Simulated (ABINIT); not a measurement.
BaFeO3, 5 atoms in the cell. Symmetry: Pm-3m, No. 221, cubic system. Conventional cell: a = 4.020 Å, b = 4.020 Å, c = 4.020 Å, α = 90.00°, β = 90.00°, γ = 90.00°. Around Ba (site symmetry m-3m) lie 12 O at 2.84 Å. Fe (site symmetry m-3m) is surrounded by 6 O at 2.01 Å. O (site symmetry 4/mmm) has 2 Fe at 2.01 Å as nearest neighbours. 

| Item | Value |
| --- | --- |
| Program | ABINIT 10.8.3 (patched build) |
| Task | equation of state |
| Functional | LDA |
| Potentials or basis | JTH PAW LDA v2.0 |
| Cutoff | 707 eV |
| k mesh | 7 × 7 × 7 |
| Occupations | fermi-dirac, width 0.05 eV |
| Spin | collinear spin, ferromagnetic start |
| Starting moments | [0.0, 3.0, 0.0, 0.0, 0.0] μB |
| Fine-grid cutoff | 1306.15 eV |

Potentials or basis: JTH PAW LDA v2.0.

The run is started by

```sh
$ mpirun --bind-to none -np 4 abinit run.abi > log 2>&1
```

Hardware: 4 MPI ranks on AMD EPYC 9R45 96-Core Processor (Zen 5), with other jobs on the host.

**Question.** Estimate the wall time of this run.

**Answer.** It took 4 min on 4 MPI ranks on AMD EPYC 9R45 96-Core Processor (Zen 5) (shared host), peak memory 0.76 GiB a rank. Counts: scf iterations 224, mpi ranks 4, k points 20, bands 28, plane waves 2626.
